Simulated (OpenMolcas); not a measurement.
# Cr³⁺ among point charges: CASSCF levels and susceptibility

How does a field of 6 point charges split the states of Cr³⁺, and what χT follows?

Method: state-averaged CASSCF, spin-orbit coupling by RASSI with atomic mean-field integrals. Code: OpenMolcas 26.06.

1 further run of the same task is left out (it didn't finish).

## (1) The atom as given

```
Species                           : Cr³⁺ (chromium, Z = 24, 21 electrons)
Basis                             : ANO-RCC-VTZP [6s5p3d2f1g], 59 functions
Scalar Hamiltonian                : DKH2, point nucleus
Inactive shells                   : 1s 2s 2p 3s 3p
Active space                      : 3 electrons in 5 orbitals (3d)
Some configurations of this space : 3d3
Orbitals                          : optimised for each spin and parity, averaged over all roots
```

The outer shells:

3d3
```
3d [↑ ][↑ ][↑ ][  ][  ]
```

The ion sits among 6 point charges of -2.2 e arranged as a trigonal antiprism (D3d), 1.69 Å from the ion, with a polar angle of 49.3° against the regular 54.74°. The active orbitals were held to one l.

The work runs as a chain of OpenMolcas steps in one folder; each step below is one input file. Labels, J, g values, rates, χT and fits are worked out afterwards by a script from the matrices that RASSI stores. The input lists half of the charges; inversion (Group=XYZ) makes the rest.

## (2) Basis and integrals

a.inp

```
&GATEWAY
Coord
1

Cr 0.0 0.0 0.0
Basis=ANO-RCC-VTZP
Group=XYZ
NoMove
AngMom=0.0 0.0 0.0
AMFI
XField
3 Angstrom 0
0.000000 1.280517 1.102895 -2.200000
1.108960 -0.640258 1.102895 -2.200000
1.108960 0.640258 -1.102895 -2.200000
&SEWARD
```

Log:

```text
Basis set label: CR.ANO-RCC...6S5P3D2F1G.

      Electronic valence basis set:
      ------------------
      Associated Effective Charge  24.000000 au
      Associated Actual Charge     24.000000 au
      Nuclear Model: Point charge

      Shell  nPrim  nBasis  Cartesian Spherical Contaminant
         s      21       6        X
         p      15       5        X
         d      10       3                 X
         f       6       2                 X
         g       4       1                 X
                  Relativistic Douglas-Kroll-Hess integrals:
                    - DKH order of Hamiltonian: 2
                    - DKH order of Properties : 0
                  Atomic mean-field integrals
```

## (3) CASSCF: quartets of even parity, 10 roots

a.inp

```
&RASSCF
FileOrb=start.orb
Symmetry=1
Spin=4
nActEl=3 0 0
Inactive=3 6
Ras2=5 0
CIRoot=10 10 1
SDav=10
CIMx=300
Iter=120 100
PrWF=0.3
OrbListing=Nothing
MaxOrb=0
SupSym
1
15 4 5 6 7 8 12 13 14 15 16 17 18 19 20 21
0
>>> COPY $Project.JobIph JOB001
```

start.orb holds the contracted functions of the basis, ordered by shell, or the orbitals of the step before.

Log, cut to the lines that bear on the results:

```text
[...]
      Number of active orbitals                  5
[...]
      Spin quantum number                      1.5
[...]
      Active orbitals                            5   0
[...]
      Number of CSFs                            10
      Number of root(s) required                10
[...]
      Convergence after 15 iterations
[...]
      Natural orbitals and occupation numbers for root  1
      sym 1:   1.000000   0.004620   0.004620   0.995380   0.995380
      Natural orbitals and occupation numbers for root  2
      sym 1:   0.145994   0.854006   0.145994   0.854006   1.000000
      Natural orbitals and occupation numbers for root  3
      sym 1:   0.145994   0.145994   0.854006   0.854006   1.000000
::    RASSCF root number  1 Total energy:  -1060.25392224
::    RASSCF root number  2 Total energy:  -1060.21404614
::    RASSCF root number  3 Total energy:  -1060.21404612
[...]
::    RASSCF root number  7 Total energy:  -1060.16697921
::    RASSCF root number  8 Total energy:  -1060.12560903
::    RASSCF root number  9 Total energy:  -1060.12560899
::    RASSCF root number 10 Total energy:  -1060.06493564
```

## (4) Reference wave functions, doublets of even parity, 40 roots

a.inp

```
&RASSCF
FileOrb=start.orb
Symmetry=1
Spin=2
nActEl=3 0 0
Inactive=3 6
Ras2=5 0
CIRoot=40 40 1
SDav=40
CIMx=300
Iter=120 100
PrWF=0.3
OrbListing=Nothing
MaxOrb=0
SupSym
1
15 4 5 6 7 8 12 13 14 15 16 17 18 19 20 21
0
>>> COPY $Project.JobIph JOB002
```

Log, cut to the lines that bear on the results:

```text
[...]
      Number of active orbitals                  5
[...]
      Spin quantum number                      0.5
[...]
      Active orbitals                            5   0
[...]
      Number of CSFs                            40
      Number of root(s) required                40
[...]
      Convergence after 14 iterations
[...]
      Natural orbitals and occupation numbers for root  1
      sym 1:   1.410323   0.015092   0.550521   0.956022   0.068043
      Natural orbitals and occupation numbers for root  2
      sym 1:   1.375748   0.025887   0.511838   1.025610   0.060918
      Natural orbitals and occupation numbers for root  3
      sym 1:   1.288811   0.025918   0.581886   1.043751   0.059634
::    RASSCF root number  1 Total energy:  -1060.17206971
::    RASSCF root number  2 Total energy:  -1060.17206970
::    RASSCF root number  3 Total energy:  -1060.16797359
[...]
::    RASSCF root number 27 Total energy:  -1060.03862419
::    RASSCF root number 28 Total energy:  -1060.03862416
::    RASSCF root number 29 Total energy:  -1060.03140920
::    RASSCF root number 30 Total energy:  -1060.02698497
```

## (5) RASSI: spin-orbit coupling between the states

a.inp

```
&RASSI
NrOfJobIphs=2 10 40
1 2 3 4 5 6 7 8 9 10
1 2 3 4 5 6 7 8 9 10 11 12 13 14 15 16 17 18 19 20 21 22 23 24 25 26 27
28 29 30 31 32 33 34 35 36 37 38 39 40
IphNames
JOB001
JOB002
EJob
SpinOrbit
DIPRint=1.0
SOCoupling=1000.0
Subsets=2
Property=9
'ANGMOM' 1 'ANGMOM' 2 'ANGMOM' 3 'MLTPL  1' 1 'MLTPL  1' 2 'MLTPL  1' 3
'AMFI' 1 'AMFI' 2 'AMFI' 3
SOProperty=3
'ANGMOM' 1 'ANGMOM' 2 'ANGMOM' 3
```

Log:

```text
SPIN-FREE ENERGIES:
  (Shifted by EMIN (a.u.) =      -1060.2539222385)

 SF State       Relative EMIN(au)   Rel lowest level(eV)    D:o, cm**(-1)      L_eff

     1             0.0000000000        0.0000000000              0.0000         2.9
     2             0.0398760996        1.0850839471           8751.7923         2.9
     3             0.0398761229        1.0850845812           8751.7974         2.9
     4             0.0631537017        1.7184997711          13860.6354         3.0
     5             0.0791378784        2.1534513745          17368.7567         2.8
    11             0.0818525267        2.2273207192          17964.5531         3.9
    12             0.0818525375        2.2273210120          17964.5555         3.9
    13             0.0859486531        2.3387819958          18863.5489         4.1
    14             0.0859486596        2.3387821744          18863.5504         4.1
     6             0.0869430303        2.3658403787          19081.7895         2.9
     7             0.0869430318        2.3658404207          19081.7899         2.9
    15             0.0999781142        2.7205430809          21942.6598         3.6
    16             0.1073973784        2.9224315453          23571.0000         3.3
    17             0.1187072274        3.2301882142          26053.2250         4.0
    18             0.1256688766        3.4196243396          27581.1304         4.0
    19             0.1256688985        3.4196249366          27581.1352         4.0
    20             0.1274564743        3.4682673509          27973.4627         3.6
     8             0.1283132045        3.4915801675          28161.4933         1.3
     9             0.1283132462        3.4915813022          28161.5024         1.3
    21             0.1335120657        3.6330483872          29302.5114         3.5
    22             0.1335120945        3.6330491727          29302.5177         3.5
    23             0.1406245231        3.8265882136          30863.5154         4.2
    24             0.1406245334        3.8265884933          30863.5176         4.2
    25             0.1573498129        4.2817065355          34534.2922         4.5
    26             0.1675080061        4.5581250543          36763.7579         4.3
    27             0.1675080422        4.5581260346          36763.7658         4.3
    28             0.1753541394        4.7716292165          38485.7851         4.1
    29             0.1760427482        4.7903672178          38636.9173         4.0
    30             0.1760427851        4.7903682212          38636.9254         4.0
    31             0.1785937712        4.8597840884          39196.8021         2.8
    32             0.1785937966        4.8597847810          39196.8077         2.8
    10             0.1889865952        5.1425872383          41477.7633         1.4
    33             0.1923838099        5.2350301581          42223.3658         3.5
    34             0.1923838593        5.2350315030          42223.3766         3.5
    35             0.1999235556        5.4401970907          43878.1487         3.4
    36             0.2076309722        5.6499265800          45569.7311         4.3
    37             0.2152980453        5.8585582686          47252.4591         3.5
    38             0.2152980761        5.8585591069          47252.4659         3.5
    39             0.2225130357        6.0548881583          48835.9665         3.0
    40             0.2269372642        6.1752775502          49806.9724         3.1
Eigenvalues of complex Hamiltonian:
   -----------------------------------
  (Shifted by EMIN (a.u.) =      -1060.2539222385)

 SO State       Relative EMIN(au)   Rel lowest level(eV)    D:o, cm**(-1)     J-value

     1            -0.0001139348        0.0000000000              0.0000         3.0
     2            -0.0001139348        0.0000000000              0.0000         3.0
     3            -0.0000712630        0.0011611602              9.3654         2.8
     4            -0.0000712630        0.0011611602              9.3654         2.8
     5             0.0394794849        1.0773918360           8689.7512         2.9
     6             0.0394794849        1.0773918360           8689.7512         2.9
     7             0.0397042984        1.0835093244           8739.0921         3.2
     8             0.0397042984        1.0835093244           8739.0921         3.2
     9             0.0399387896        1.0898901538           8790.5569         3.2
    10             0.0399387896        1.0898901538           8790.5569         3.2
    11             0.0401847010        1.0965817449           8844.5282         2.9
    12             0.0401847010        1.0965817449           8844.5282         2.9
    13             0.0629073813        1.7148973758          13831.5801         1.6
    14             0.0629073813        1.7148973758          13831.5801         1.6
    15             0.0630655050        1.7192001388          13866.2843         2.0
    16             0.0630655050        1.7192001388          13866.2843         2.0
    17             0.0789249124        2.1507565999          17347.0219         2.2
    18             0.0789249124        2.1507565999          17347.0219         2.2
    19             0.0789810394        2.1522838928          17359.3403         2.0
    20             0.0789810394        2.1522838928          17359.3403         2.0
    21             0.0815213733        2.2214099012          17916.8792         2.7
    22             0.0815213733        2.2214099012          17916.8792         2.7
    23             0.0821270608        2.2378914986          18049.8122         2.6
    24             0.0821270608        2.2378914986          18049.8122         2.6
    25             0.0855821392        2.3319089694          18808.1143         2.8
    26             0.0855821392        2.3319089694          18808.1143         2.8
    27             0.0858710440        2.3397704696          18871.5215         2.9
    28             0.0858710440        2.3397704696          18871.5215         2.9
    29             0.0860915063        2.3457695543          18919.9074         2.7
    30             0.0860915063        2.3457695543          18919.9074         2.7
    31             0.0871831225        2.3754739441          19159.4895         3.0
    32             0.0871831225        2.3754739441          19159.4895         3.0
    33             0.0874723199        2.3833434083          19222.9610         3.0
    34             0.0874723199        2.3833434083          19222.9610         3.0
    35             0.0877223900        2.3901481607          19277.8450         2.7
    36             0.0877223900        2.3901481607          19277.8450         2.7
    37             0.0999388294        2.7225744122          21959.0435         3.1
    38             0.0999388294        2.7225744122          21959.0435         3.1
    39             0.1075225264        2.9289373209          23623.4727         3.0
    40             0.1075225264        2.9289373209          23623.4727         3.0
    41             0.1187779010        3.2352116654          26093.7418         3.2
Weights of the five most important spin-orbit-free states for each spin-orbit state.

 SO State  Total energy (au)           Spin-free states, spin, and weights
 -------------------------------------------------------------------------------------------------------
    1        -0.000114       1 1.5  0.9977    2 1.5  0.0010    3 1.5  0.0010   16 0.5  0.0002    4 1.5  0.0000
    2        -0.000114       1 1.5  0.9977    2 1.5  0.0010    3 1.5  0.0010   16 0.5  0.0002    4 1.5  0.0000
    3        -0.000071       1 1.5  0.9988    2 1.5  0.0004    3 1.5  0.0004    4 1.5  0.0002   21 0.5  0.0001
    4        -0.000071       1 1.5  0.9988    2 1.5  0.0004    3 1.5  0.0004    4 1.5  0.0002   21 0.5  0.0001
    5         0.039479       2 1.5  0.4994    3 1.5  0.4994    1 1.5  0.0006   15 0.5  0.0001    4 1.5  0.0001
    6         0.039479       2 1.5  0.4994    3 1.5  0.4994    1 1.5  0.0006   15 0.5  0.0001    4 1.5  0.0001
    7         0.039704       2 1.5  0.4985    3 1.5  0.4984    1 1.5  0.0014    6 1.5  0.0003    7 1.5  0.0003
    8         0.039704       2 1.5  0.4985    3 1.5  0.4984    1 1.5  0.0014    6 1.5  0.0003    7 1.5  0.0003
    9         0.039939       3 1.5  0.4987    2 1.5  0.4986    1 1.5  0.0008    6 1.5  0.0004    7 1.5  0.0004
   10         0.039939       3 1.5  0.4987    2 1.5  0.4986    1 1.5  0.0008    6 1.5  0.0004    7 1.5  0.0004
   11         0.040185       3 1.5  0.4993    2 1.5  0.4992    6 1.5  0.0003    7 1.5  0.0003   12 0.5  0.0002
   12         0.040185       3 1.5  0.4993    2 1.5  0.4992    6 1.5  0.0003    7 1.5  0.0003   12 0.5  0.0002
```

Time for these steps: 11 s (1 thread, shared host).

States without spin-orbit coupling:

```tsv
state	degeneracy	E (cm-1)	free-ion L (%)
4A2	1	0	F (97)
4E	2	8752	F (94)
4A1	1	13861	F (100)
4A2	1	17369	F (90)
2E	2	17965	G (57)
2E	2	18864	G (42)
4E	2	19082	F (96)
2A2	1	21943	G (49)
2A1	1	23571	D (52)
2A1	1	26053	G (91)
2E	2	27581	H (61)
2A2	1	27973	H (33)
4E	2	28161	P (89)
2E	2	29303	G (67)
2E	2	30864	H (49)
2A1	1	34534	H (56)
2E	2	36764	H (57)
2A2	1	38486	H (63)
2E	2	38637	H (57)
2E	2	39197	P (56)
4A2	1	41478	P (87)
2E	2	42223	D (38)
2A1	1	43878	D (50)
2A2	1	45570	H (60)
```

With spin-orbit coupling:

```
E (cm-1)  Degeneracy  Label  2S+1               g
     0.0           2   E1/2     4  1.97 3.80 3.80
     9.4           2   E3/2     4  0.00 0.00 5.92
    8690           2   E1/2     4  0.99 0.99 4.61
    8739           2   E1/2     4  0.67 1.18 1.18
    8791           2   E3/2     4  0.00 0.00 3.22
    8845           2   E1/2     4  0.01 0.01 7.15
   13832           2   E3/2     4  0.00 0.00 5.10
   13866           2   E1/2     4  1.69 3.92 3.92
   17347           2   E1/2     4  2.32 3.62 3.62
   17359           2   E3/2     4  0.00 0.00 6.92
   17917           2   E1/2     2  0.19 0.19 0.66
   18050           2   E3/2     2  0.00 0.00 4.20
   18808           2   E1/2     2  0.37 0.37 0.52
   18872           2   E3/2     2  0.00 0.00 2.29
   18920           2   E1/2     4  0.01 0.01 3.28
   19159           2   E3/2     4  0.00 0.00 0.94
   19223           2   E1/2     4  0.73 0.73 3.87
   19278           2   E1/2     4  1.06 1.06 8.37
   21959           2   E1/2     2  1.95 1.95 1.98
   23623           2   E1/2     2  1.68 1.83 1.83
   26094           2   E1/2     2  2.18 2.18 2.58
   27504           2   E1/2     2  0.15 0.15 5.28
   27606           2   E3/2     2  0.00 0.00 1.83
   27751           2   E1/2     2  1.92 1.92 2.31
```

The table of states holds 24 of 33 computed; the rest, higher up, is left out. Principal g values are given for doublets only; a zero marks a field direction without first-order Zeeman splitting.

Powder χT (cm³ K/mol): 1.23 at 2 K, 1.47 at 5 K, 1.63 at 10 K, 1.71 at 20 K, 1.74 at 50 K, 1.75 at 100 K, 1.77 at 150 K, 1.78 at 200 K, 1.79 at 250 K, 1.80 at 300 K.

Orbitals of the lowest block (energies include the constant potential of the surroundings):

```tsv
shell	space	energy (hartree)	mean occupation	⟨r²⟩ (bohr²)
1s	inactive	-219.4502	2.000	0.00539
2s	inactive	-24.0334	2.000	0.100
2p	inactive	-19.6680	6.000	0.0824
3s	inactive	-0.7353	2.000	0.908
3p	inactive	0.5739	6.000	1.05
3d	RAS2		3.000	1.62
```

## (6) Results

| quantity | value |
| --- | --- |
| method | CASSCF |
| spin-free ground state | 4A2, 1-fold in its orbital part |
| first state of the same spin within the active space | 4E at 8750 cm⁻¹ |
| lowest level | 2-fold E1/2, g = 1.97, 3.80, 3.80 |
| next level | 9.4 cm⁻¹ |
| χT at 300 K | 1.80 cm³ K/mol |
| effective moment at 300 K | 3.79 μB |

What this shows: The spin-free ground state (4A2) comes to 97 % from free-ion F terms and keeps the highest spin of the shell. χT at 300 K is 1.80, against 1.88 cm³ K/mol for the spin alone; near agreement at one temperature doesn't show that the orbital moment is quenched. The field of point charges can differ much from that of real complexes. This is an electrostatic model: the charges have no orbitals.

Run time: the OpenMolcas run behind this took 11 s of wall time on one thread (processor not recorded).
